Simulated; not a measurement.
# SnO: interstitial N

What does interstitial N do to the electrons of SnO? The defect is relaxed in a supercell and its densities are compared with the perfect crystal's.

Computed with an electronic-structure code (DFT PBE, scalar-relativistic, plane waves, PAW, unless a step's input says otherwise).

## Step 1: The starting structure

It takes space group Pmn2_1 (No. 31, orthorhombic). The conventional cell has a = 3.355 Å, b = 5.674 Å, c = 4.222 Å, α = 90.00°, β = 90.00°, γ = 90.00°. Sn (site symmetry m) has 3 O at 2.15 to 2.16 Å as nearest neighbours. O (site symmetry m) has 3 Sn at 2.15 to 2.16 Å as nearest neighbours.

As a file:

```cif
data_structure
_symmetry_space_group_name_H-M 'Pmn2_1'
_symmetry_Int_Tables_number 31
_cell_length_a 3.3550
_cell_length_b 5.6741
_cell_length_c 4.2220
_cell_angle_alpha 90.000
_cell_angle_beta 90.000
_cell_angle_gamma 90.000
_cell_volume 80.37
loop_
_atom_site_label
_atom_site_type_symbol
_atom_site_symmetry_multiplicity
_atom_site_Wyckoff_symbol
_atom_site_fract_x
_atom_site_fract_y
_atom_site_fract_z
_atom_site_occupancy
Sn1 Sn 2 a 0.00000 0.23191 0.48686 1
O1 O 2 a 0.00000 0.89125 0.26314 1
```

The runs take a perfect supercell of 64 atoms; the defect goes to fractional position (0.083, 0.083, 0.250).

## Step 2: The perfect supercell

Input file input.yaml:

```yaml
crystal:
  lattice:
    - [-6.71001, 0.0, -8.44394]
    - [-6.71001, 0.0, 8.44394]
    - [6.71001, 11.348208, 0.0]
  atoms:
    - { symbol: Sn, position: [0.929691, 0.186263, 0.115954] }
    - { symbol: Sn, position: [0.929691, 0.686263, 0.615954] }
    - { symbol: Sn, position: [0.429691, 0.186263, 0.115954] }
    - { symbol: Sn, position: [0.929691, 0.186263, 0.615954] }
    - { symbol: Sn, position: [0.679691, 0.436263, 0.615954] }
    - { symbol: Sn, position: [0.429691, 0.686263, 0.615954] }
    - { symbol: Sn, position: [0.929691, 0.686263, 0.115954] }
    - { symbol: Sn, position: [0.679691, 0.936263, 0.115954] }
    - { symbol: Sn, position: [0.429691, 0.186263, 0.615954] }
    - { symbol: Sn, position: [0.179691, 0.436263, 0.615954] }
    - { symbol: Sn, position: [0.679691, 0.436263, 0.115954] }
    - { symbol: Sn, position: [0.429691, 0.686263, 0.115954] }
    - { symbol: Sn, position: [0.179691, 0.936263, 0.115954] }
    - { symbol: Sn, position: [0.679691, 0.936263, 0.615954] }
    - { symbol: Sn, position: [0.179691, 0.436263, 0.115954] }
    - { symbol: Sn, position: [0.179691, 0.936263, 0.615954] }
    - { symbol: Sn, position: [0.063737, 0.070309, 0.384046] }
    - { symbol: Sn, position: [0.063737, 0.570309, 0.884046] }
    - { symbol: Sn, position: [0.563737, 0.070309, 0.384046] }
    - { symbol: Sn, position: [0.063737, 0.070309, 0.884046] }
    - { symbol: Sn, position: [0.813737, 0.320309, 0.884046] }
    - { symbol: Sn, position: [0.563737, 0.570309, 0.884046] }
    - { symbol: Sn, position: [0.063737, 0.570309, 0.384046] }
    - { symbol: Sn, position: [0.813737, 0.820309, 0.384046] }
    - { symbol: Sn, position: [0.563737, 0.070309, 0.884046] }
    - { symbol: Sn, position: [0.313737, 0.320309, 0.884046] }
    - { symbol: Sn, position: [0.813737, 0.320309, 0.384046] }
    - { symbol: Sn, position: [0.563737, 0.570309, 0.384046] }
    - { symbol: Sn, position: [0.313737, 0.820309, 0.384046] }
    - { symbol: Sn, position: [0.813737, 0.820309, 0.884046] }
    - { symbol: Sn, position: [0.313737, 0.320309, 0.384046] }
    - { symbol: Sn, position: [0.313737, 0.820309, 0.884046] }
    - { symbol: O, position: [0.038598, 0.407027, 0.445625] }
    - { symbol: O, position: [0.038598, 0.907027, 0.945625] }
    - { symbol: O, position: [0.538598, 0.407027, 0.445625] }
    - { symbol: O, position: [0.038598, 0.407027, 0.945625] }
    - { symbol: O, position: [0.788598, 0.657027, 0.945625] }
    - { symbol: O, position: [0.538598, 0.907027, 0.945625] }
    - { symbol: O, position: [0.038598, 0.907027, 0.445625] }
    - { symbol: O, position: [0.788598, 0.157027, 0.445625] }
    - { symbol: O, position: [0.538598, 0.407027, 0.945625] }
    - { symbol: O, position: [0.288598, 0.657027, 0.945625] }
    - { symbol: O, position: [0.788598, 0.657027, 0.445625] }
    - { symbol: O, position: [0.538598, 0.907027, 0.445625] }
    - { symbol: O, position: [0.288598, 0.157027, 0.445625] }
    - { symbol: O, position: [0.788598, 0.157027, 0.945625] }
    - { symbol: O, position: [0.288598, 0.657027, 0.445625] }
    - { symbol: O, position: [0.288598, 0.157027, 0.945625] }
    - { symbol: O, position: [0.842973, 0.961402, 0.054375] }
    - { symbol: O, position: [0.842973, 0.461402, 0.554375] }
    - { symbol: O, position: [0.342973, 0.961402, 0.054375] }
    - { symbol: O, position: [0.842973, 0.961402, 0.554375] }
    - { symbol: O, position: [0.592973, 0.211402, 0.554375] }
    - { symbol: O, position: [0.342973, 0.461402, 0.554375] }
    - { symbol: O, position: [0.842973, 0.461402, 0.054375] }
    - { symbol: O, position: [0.592973, 0.711402, 0.054375] }
    - { symbol: O, position: [0.342973, 0.961402, 0.554375] }
    - { symbol: O, position: [0.092973, 0.211402, 0.554375] }
    - { symbol: O, position: [0.592973, 0.211402, 0.054375] }
    - { symbol: O, position: [0.342973, 0.461402, 0.054375] }
    - { symbol: O, position: [0.092973, 0.711402, 0.054375] }
    - { symbol: O, position: [0.592973, 0.711402, 0.554375] }
    - { symbol: O, position: [0.092973, 0.211402, 0.054375] }
    - { symbol: O, position: [0.092973, 0.711402, 0.554375] }
basis:
  ecutwfc: 420
  fft_grid_basis: typed
kpoints:
  mp_grid: { grid: [1, 1, 1] }
hamiltonian:
  xc: pbe
  pseudopotentials: { kind: paw }
scf:
  occupations: { method: gaussian, width: 0.05 }
output:
  forces: true
  stress: false
  eigenvalues: true
  bader: false
  write_density: true
  volumetric_format: npy
```

Launch:

```sh
dft run input.yaml --threads 8 --pin off --max-ram 16384MiB --backend cpu --events-out ev --progress --plain --runs-dir out
```

What it wrote, shortened:

```text
Warning: RAYON_NUM_THREADS=8 ignored (pool sized by the plan → 8); use --threads N
[...]
Pseudopotentials: kind: paw
Pseudopotential: Sn, paw, valence charge 14, recommended cutoff 420 eV (normal), Sn.paw
Pseudopotential: O, paw, valence charge 6, recommended cutoff 420 eV (normal), O.paw
Functional definition: PBE
[...]
Crystal: 64 atoms, lattice volume = 1285.954 Å³
Basis set: ecut = 420 eV, 25067 PW (Γ), exchange–correlation on 150×150×180 points (8 copies of the dense FFT grid, shifted against one another)
Bands: 384, of which v1, the nominal top of the filled ones, is band 320 counted from 1 (319 counted from 0)
Symmetry: 64 space group operations
[...]
SCF iter   7: F=-210930.312498 eV  HF=-210930.312498 eV  |F-HF|=1.68e-8  |Δ(HF+E_count)|=   5.59e-7  Δρ=1.09e-6  dr2=1.56e-8  ethr=1.56e-11  ⟨swp⟩=10.0  Hψ=1592  notcnv=0
[...]
SCF converged after 7 iterations
Free energy (F): -210930.312498 eV
[...]
E sigma→0 (E₀):  -210930.312498 eV
Fermi energy:    8.243582 eV
[...]
--- Forces (eV/Å), atoms counted from 1 ---
  atom   1  Sn    -0.00000000    -0.11344328     0.03506080
  atom   2  Sn    -0.00000000    -0.11344328     0.03506080
  atom   3  Sn    -0.00000000    -0.11344328     0.03506080
  atom   4  Sn    -0.00000000    -0.11344328     0.03506080
  atom   5  Sn    -0.00000000    -0.11344328     0.03506080
  atom   6  Sn    -0.00000000    -0.11344328     0.03506080
  atom   7  Sn    -0.00000000    -0.11344328     0.03506080
  atom   8  Sn    -0.00000000    -0.11344328     0.03506080
[...]
--- Band table (eV) ---
[...]
```

Wall time 10 s (8 threads of Arm Neoverse N1, shared host); peak memory 1.7 GiB.

## Step 3: Relaxing the defect cell

Atoms within 3.2 Å of the site are nudged at random by about 0.03 Å and given small starting moments, so that symmetry and spin can break.

Changes to input.yaml since step 2:

```diff
@@ -6,3 +6,3 @@
   atoms:
-    - { symbol: Sn, position: [0.929691, 0.186263, 0.115954] }
+    - { symbol: Sn, position: [0.924487222, 0.1864182225, 0.1161259339], spin: 0.5 }
     - { symbol: Sn, position: [0.929691, 0.686263, 0.615954] }
@@ -18,3 +18,3 @@
     - { symbol: Sn, position: [0.429691, 0.686263, 0.115954] }
-    - { symbol: Sn, position: [0.179691, 0.936263, 0.115954] }
+    - { symbol: Sn, position: [0.1814496508, 0.9365689177, 0.115323768], spin: 0.5 }
     - { symbol: Sn, position: [0.679691, 0.936263, 0.615954] }
@@ -22,3 +22,3 @@
     - { symbol: Sn, position: [0.179691, 0.936263, 0.615954] }
-    - { symbol: Sn, position: [0.063737, 0.070309, 0.384046] }
+    - { symbol: Sn, position: [0.0628069964, 0.0683700266, 0.381237499], spin: 0.5 }
     - { symbol: Sn, position: [0.063737, 0.570309, 0.884046] }
@@ -36,3 +36,3 @@
     - { symbol: Sn, position: [0.813737, 0.820309, 0.884046] }
-    - { symbol: Sn, position: [0.313737, 0.320309, 0.384046] }
+    - { symbol: Sn, position: [0.316710424, 0.3244914654, 0.3889043795], spin: 0.5 }
     - { symbol: Sn, position: [0.313737, 0.820309, 0.884046] }
@@ -50,3 +50,3 @@
     - { symbol: O, position: [0.538598, 0.907027, 0.445625] }
-    - { symbol: O, position: [0.288598, 0.157027, 0.445625] }
+    - { symbol: O, position: [0.2926979375, 0.159478506, 0.4454855089], spin: 0.5 }
     - { symbol: O, position: [0.788598, 0.157027, 0.945625] }
@@ -54,3 +54,3 @@
     - { symbol: O, position: [0.288598, 0.157027, 0.945625] }
-    - { symbol: O, position: [0.842973, 0.961402, 0.054375] }
+    - { symbol: O, position: [0.8442949281, 0.9657678363, 0.0566106741], spin: 0.5 }
     - { symbol: O, position: [0.842973, 0.461402, 0.554375] }
@@ -70,2 +70,5 @@
     - { symbol: O, position: [0.092973, 0.711402, 0.554375] }
+    - { symbol: "N", position: [0.0852929054, 0.0859654014, 0.2535531442], spin: 0.5 }
+magnetization:
+  spin_polarized: true
 basis:
@@ -83,5 +86,10 @@
   stress: false
-  eigenvalues: true
+  eigenvalues: false
   bader: false
-  write_density: true
+  write_density: false
   volumetric_format: npy
+  populations: true
+relax:
+  adjacent_minimum: "off"
+  max_steps: 30
+  f_tol: 0.05
```

Launch:

```sh
dft run input.yaml --threads 8 --pin off --max-ram 16384MiB --backend cpu --events-out ev --progress --plain --runs-dir out
```

What it wrote:

```text
settings of this run that can trade accuracy for cost: output.eigenvalues: false. Do not mix this run's numbers with those of runs without the same settings; the input reference describes each key
Warning: RAYON_NUM_THREADS=8 ignored (pool sized by the plan → 8); use --threads N
Engine: dft, aarch64-unknown-linux-gnu
[... 3 set-up lines as earlier in the session ...]
Pseudopotential: N, paw, valence charge 5, recommended cutoff 420 eV (normal), N.paw
[... 1 set-up line as earlier in the session ...]
  parameter kappa = 0.804
  parameter beta = 0.06672455060314922
  exchange = pbe_x(kappa = kappa, mu = beta*pi^2/3)
  correlation = pbe_c(beta = beta)
Crystal: 65 atoms, lattice volume = 1285.954 Å³
Basis set: ecut = 420 eV, 25067 PW (Γ), exchange–correlation on 150×150×180 points (8 copies of the dense FFT grid, shifted against one another)
Bands: 390, of which v1, the nominal top of the filled ones, is band 323 counted from 1 (322 counted from 0)
Symmetry: 1 space group operations
Space group: P1 (ITA 1), of the structure as read, at distance tolerance 1.1e-4 Å
Magnetic group: BNS 1.1 (UNI 1), of the structure as read, at distance tolerance 1.1e-4 Å
k-points: 1
Non-local potential: Sn, projectors of the file, l = 0: 2, l = 1: 2, l = 2: 2, l = 3: 2
Non-local potential: O, projectors of the file, l = 0: 2, l = 1: 2, l = 2: 1
Non-local potential: N, projectors of the file, l = 0: 2, l = 1: 2, l = 2: 1
PAW form: soft (Blöchl's): semilocal exchange-correlation on the pseudo side does not see the compensation charge
PAW one-centre angular grid: Sn, 590 points (default); XC on 64 Gauss nodes
PAW one-centre angular grid: O, 110 points (default); XC on 64 Gauss nodes
PAW one-centre angular grid: N, 110 points (default); XC on 64 Gauss nodes
Initial density: superposition of atomic densities (chi_scale 0.1, normalization cell, long waves kept (reshape's long-wave potential 0.31 eV rms))
Starting moments: Σ|m| = 3.5 μB on 7 of 65 sites
Initial wavefunctions: pseudopotential atomic-orbital guess
Functional: x = pbe(κ = 0.804, μ = 0.2195149727645171), c = pbe(β = 0.06672455060314922)
SCF iter   1: F=—  HF=-211322.282244 eV  |F-HF|=—  |Δ(HF+E_count)|=         —  Δρ=3.12e-2 (↑2.69e-2 ↓3.12e-2)  dr2=5.81e1  dr2_m=1.03e0  M=0.593 μB ∫|m|=0.907 μB  β_m=0.30  ethr=3.10e-3  ⟨swp⟩=6.0  Hψ=2934  notcnv=0
preconditioner: auto → Resta (q_TF=auto, 2.432 Å⁻¹)  ε∞=3.1  [insulator: Δε(μ)=0.059 eV  Ē_g=18.032 eV  σ=0.050 eV  W_gap=0.59  n_scr=318 (ndim 8)  ℏωp=26.3 eV  f_vac=0.000  D(μ)=16.00/eV (n_scr^D=78)  ε∞_Penn≈3.1]
spin=Collinear: Resta preconditioning applied to the charge; magnetization (m = ρ↑ − ρ↓) channel mixes plain (no charge-response kernel on spin).
SCF iter   2: F=—  HF=-211312.828067 eV  |F-HF|=—  |Δ(HF+E_count)|=    9.45e0  Δρ=1.74e-2 (↑1.58e-2 ↓1.74e-2)  dr2=1.46e1  dr2_m=4.81e-1  M=1.000 μB ∫|m|=1.180 μB  β_m=0.30  ethr=3.10e-3  ⟨swp⟩=3.0  Hψ=1380  notcnv=0  defer=120
preconditioner: auto → Kerker (q_TF=auto, 2.432 Å⁻¹)  [metal: Δε(μ)=0.025 eV  Ē_g=17.938 eV  σ=0.050 eV  W_gap=0.28  n_scr=318 (ndim 8)  ℏωp=26.3 eV  f_vac=0.000  D(μ)=21.18/eV (n_scr^D=108)]
spin=Collinear: Kerker preconditioning applied to the charge; magnetization (m = ρ↑ − ρ↓) channel mixes plain (no charge-response kernel on spin).
SCF iter   3: F=—  HF=-211311.040584 eV  |F-HF|=—  |Δ(HF+E_count)|=    1.79e0  Δρ=1.21e-2 (↑1.10e-2 ↓1.21e-2)  dr2=7.56e0  dr2_m=2.69e-1  M=1.000 μB ∫|m|=1.198 μB  β_m=0.30  ethr=2.27e-3  ⟨swp⟩=2.0  Hψ=912  notcnv=0  defer=120
SCF iter   4: F=—  HF=-211309.513169 eV  |F-HF|=—  |Δ(HF+E_count)|=    1.53e0  Δρ=5.56e-3 (↑5.12e-3 ↓5.56e-3)  dr2=1.33e0  dr2_m=1.54e-1  M=1.000 μB ∫|m|=1.142 μB  β_m=0.30  ethr=1.17e-3  ⟨swp⟩=3.0  Hψ=1332  notcnv=0  defer=120
[... 170 lines left out ...]
    - { symbol: O, position: [0.8149805075637724, 0.6807634587216251, 0.443581834512106] }
    - { symbol: O, position: [0.5626167207776507, 0.9285480465252989, 0.44344522534094843] }
    - { symbol: O, position: [0.3359903058514261, 0.18871373485862508, 0.46056432505534295] }
    - { symbol: O, position: [0.7702905001782572, 0.13537059861416184, 0.9539177903714057] }
    - { symbol: O, position: [0.3140146482331193, 0.6793063714764686, 0.44584913904881845] }
    - { symbol: O, position: [0.2606445281890919, 0.13873955799021295, 0.9438722876162894] }
    - { symbol: O, position: [0.7945305578187133, 0.9247962011987155, 0.039461473880621635] }
    - { symbol: O, position: [0.8716475306464635, 0.4837330959444692, 0.5530689660637312] }
    - { symbol: O, position: [0.31483663636357273, 0.9480465124934597, 0.054565634671311515] }
    - { symbol: O, position: [0.867780159963714, 0.9840045829309543, 0.5509376154787393] }
    - { symbol: O, position: [0.6314707799409514, 0.23326109165571934, 0.5611792375673141] }
    - { symbol: O, position: [0.3681716824836435, 0.48669318229927105, 0.5564075439359418] }
    - { symbol: O, position: [0.8147665702488449, 0.438916162737492, 0.053298360437373675] }
    - { symbol: O, position: [0.5616719107976673, 0.6874499797726881, 0.049948430008217054] }
    - { symbol: O, position: [0.37189356558994535, 0.9842348091528847, 0.5574655703514322] }
    - { symbol: O, position: [0.10820995152473478, 0.22708624415193618, 0.5343238344738571] }
    - { symbol: O, position: [0.5640551313489719, 0.18876467926404775, 0.05161004540693761] }
    - { symbol: O, position: [0.31762641895276045, 0.44312356903855177, 0.0562087507623424] }
    - { symbol: O, position: [0.059644456434613635, 0.6928095213545535, 0.05911600487559218] }
    - { symbol: O, position: [0.6180408673146163, 0.7336763197050433, 0.5532387866783225] }
    - { symbol: O, position: [0.07528293179253152, 0.19548782286741184, 0.06064216242237136] }
    - { symbol: O, position: [0.12024866524850913, 0.7341787809743401, 0.5558944674504968] }
    - { symbol: N, position: [0.07263724826077442, 0.053047102204369395, 0.22745275215086225] }
--- Löwdin populations: 65 sites ---
  site symbol       q [e]    m [muB]
     0     Sn     13.1296     0.0974
     1     Sn     13.1699     0.0007
     2     Sn     13.1563     0.0140
     3     Sn     13.1487     0.0014
     4     Sn     13.1662    -0.0001
     5     Sn     13.1659     0.0006
     6     Sn     13.1586     0.0063
     7     Sn     13.1571     0.0021
     8     Sn     13.1670    -0.0010
     9     Sn     13.1504     0.0033
    10     Sn     13.1611     0.0005
    11     Sn     13.1611    -0.0007
    12     Sn     12.9227     0.2516
    13     Sn     13.1639     0.0015
    14     Sn     13.1463     0.0044
    15     Sn     13.1647    -0.0010
    16     Sn     12.5719     0.0205
    17     Sn     13.1526     0.0140
    18     Sn     13.1619     0.0071
    19     Sn     13.1567     0.0007
    20     Sn     13.1596     0.0022
    21     Sn     13.1607    -0.0006
    22     Sn     13.1667     0.0015
    23     Sn     13.1428     0.0004
    24     Sn     13.1555     0.0026
    25     Sn     13.1641    -0.0003
    26     Sn     13.1651     0.0101
    27     Sn     13.1679     0.0000
    28     Sn     13.1702     0.0200
    29     Sn     13.1539     0.0050
    30     Sn     13.1570    -0.0012
    31     Sn     13.1556     0.0191
    32      O      6.7663     0.0005
    33      O      6.7683     0.0147
    34      O      6.7701     0.0006
    35      O      6.7652     0.0087
    36      O      6.7642     0.0053
    37      O      6.7637     0.0097
    38      O      6.7645     0.0024
    39      O      6.7694     0.0038
    40      O      6.7670    -0.0002
    41      O      6.7699     0.0066
    42      O      6.7661     0.0010
    43      O      6.7662     0.0048
    44      O      6.7725    -0.0021
    45      O      6.7619     0.0313
    46      O      6.7668     0.0112
    47      O      6.7662     0.0054
    48      O      6.7653     0.0040
    49      O      6.7659     0.0055
    50      O      6.7604     0.0812
    51      O      6.7688    -0.0000
    52      O      6.7644     0.0019
    53      O      6.7689     0.0017
    54      O      6.7686    -0.0002
    55      O      6.7679     0.0022
    56      O      6.7681     0.0040
    57      O      6.7659     0.0087
    58      O      6.7655    -0.0000
    59      O      6.7659     0.0019
    60      O      6.7637     0.0485
    61      O      6.7669     0.0000
    62      O      6.7635     0.0054
    63      O      6.7651     0.0017
    64      N      5.8692     0.2348
  spilling = 0.003653 (of n_electrons = 645.000000)
settings of this run that can trade accuracy for cost: output.eigenvalues: false. Do not mix this run's numbers with those of runs without the same settings; the input reference describes each key
```

It took 5.6 min on 8 threads of Arm Neoverse N1, shared host; peak memory 2.8 GiB.

| step | energy from step 1 (eV) | largest force component (eV/Å) |
| --- | --- | --- |
| 1 | 0.000 | 4.338 |
| 2 | -0.953 | 1.578 |
| 3 | -1.364 | 0.481 |
| 4 | -1.529 | 0.559 |
| 5 | -1.617 | 0.401 |
| 6 | -1.676 | 0.201 |
| 7 | -1.710 | 0.310 |
| 8 | -1.740 | 0.185 |
| 9 | -1.676 | 0.402 |
| 10 | -1.750 | 0.059 |
| 11 | -1.753 | 0.061 |
| 12 | -1.754 | 0.029 |

(Continued in part 2 of 3.)
